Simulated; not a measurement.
**AlAg: element swaps in one structure**

What happens to the structure of AlAg under Ag → Cu, Al → B? Each swap replaces an element on all its sites; cell and atoms are relaxed again.

Program: an electronic-structure code. Level of theory: DFT PBEsol, scalar-relativistic, plane waves, PAW. These are calculated values, not measurements.

1 further run of the same task is left out (set aside as unsound or not needed). Runs told in other sessions of the task aren't counted.

## Step 1: The starting structure

It takes space group R-3m (No. 166, trigonal). Conventional cell: a = 2.917 Å, b = 2.917 Å, c = 26.553 Å, α = 90.00°, β = 90.00°, γ = 120.00°. Around Al (site symmetry 3m) lie 3 Ag at 2.72 Å and 9 Al at 2.80 to 2.92 Å. Ag (site symmetry 3m) is surrounded by 3 Al at 2.72 Å and 9 Ag at 2.89 to 2.92 Å.

As a file:

```cif
data_structure
_symmetry_space_group_name_H-M 'P 1'
_symmetry_Int_Tables_number 1
_cell_length_a 9.0100
_cell_length_b 9.0100
_cell_length_c 9.0100
_cell_angle_alpha 18.632
_cell_angle_beta 18.632
_cell_angle_gamma 18.632
_cell_volume 65.23
loop_
_atom_site_label
_atom_site_type_symbol
_atom_site_fract_x
_atom_site_fract_y
_atom_site_fract_z
_atom_site_occupancy
Al1 Al 0.37554 0.37554 0.37554 1
Al2 Al 0.62446 0.62446 0.62446 1
Ag1 Ag 0.87749 0.87749 0.87749 1
Ag2 Ag 0.12251 0.12251 0.12251 1
```

This cell was relaxed beforehand with the same method: volume 16.31 Å³/atom, gap on the mesh none (metal).

## Step 2: Swap Ag → Cu, Al → B

The start of CuB: fractional positions of relaxed AlAg, cell scaled by 0.871, a guess from tabulated radii.

## Step 3: A first look at the start (CuB)

File input.yaml:

```yaml
crystal:
  lattice:
    - [1.2708083066, 0.7337015179, 7.7117965843]
    - [-1.2708083066, 0.7337015179, 7.7117965843]
    - [0.0, -1.4674030358, 7.7117965843]
  atoms:
    - { symbol: B, position: [0.3755384223, 0.3755384223, 0.3755384223] }
    - { symbol: B, position: [0.6244615777, 0.6244615777, 0.6244615777] }
    - { symbol: Cu, position: [0.8774890294, 0.8774890294, 0.8774890294] }
    - { symbol: Cu, position: [0.1225109706, 0.1225109706, 0.1225109706] }
basis:
  ecutwfc: 420
kpoints:
  mp_grid: { grid: [12, 12, 12] }
hamiltonian:
  xc: pbesol
scf:
  occupations: { method: gaussian, width: 0.1 }
output:
  forces: true
  stress: true
  eigenvalues: true
```

Launch:

```sh
dft run input.yaml --threads 1 --pin off --max-ram 2560MiB --backend cpu --events-out ev --progress --plain --runs-dir out
```

What it wrote, shortened:

```text
[...]
SCF converged after 7 iterations
Free energy (F): -13478.671255 eV
[...]
E sigma→0 (E₀):  -13478.667760 eV
Entropy (-TS):   -0.006989 eV (-1.747 meV/atom)
Fermi energy:    12.367450 eV
[...]
--- Forces (eV/Å), atoms counted from 1 ---
  atom   1  B      0.00000000    -0.00000000    -0.90571733
  atom   2  B      0.00000000     0.00000000     0.90571733
  atom   3  Cu     0.00000000    -0.00000000     1.43522424
  atom   4  Cu     0.00000000     0.00000000    -1.43522424
[...]
--- Stress (GPa, compression-positive) ---
      -18.988611       0.000000       0.000000
        0.000000     -18.988611       0.000000
        0.000000       0.000000     -36.124741
  P = ⅓ Tr σ = -24.7007 GPa (-247.007 kbar)
--- Band table (eV; the first three rows and the last of 189) ---
  k-point 0: bands = ["-100.3194", "-100.3107", "-57.9098", "-57.8457", "-57.7680", "-57.7680", "-57.7579", "-57.7579", "0.3700", "2.6696", "3.9104", "7.2295", "8.7118", "9.0376", "9.0376", "9.0798", "9.0798", "9.3022", "9.7591", "9.7591", "10.0946", "10.0946", "13.3859", "19.9197", [...]
[...]
```

Run time: 12 s. Hardware: 1 thread of Arm Neoverse V1, shared host; peak memory 0.43 GiB.

The probe gives pressure -24.7 GPa, largest force 1.44 eV/Å, gap on this mesh none (metal). With stress or forces this large, a rough relaxation on a coarse mesh goes ahead of the careful one.

[end of part 1 of 3]
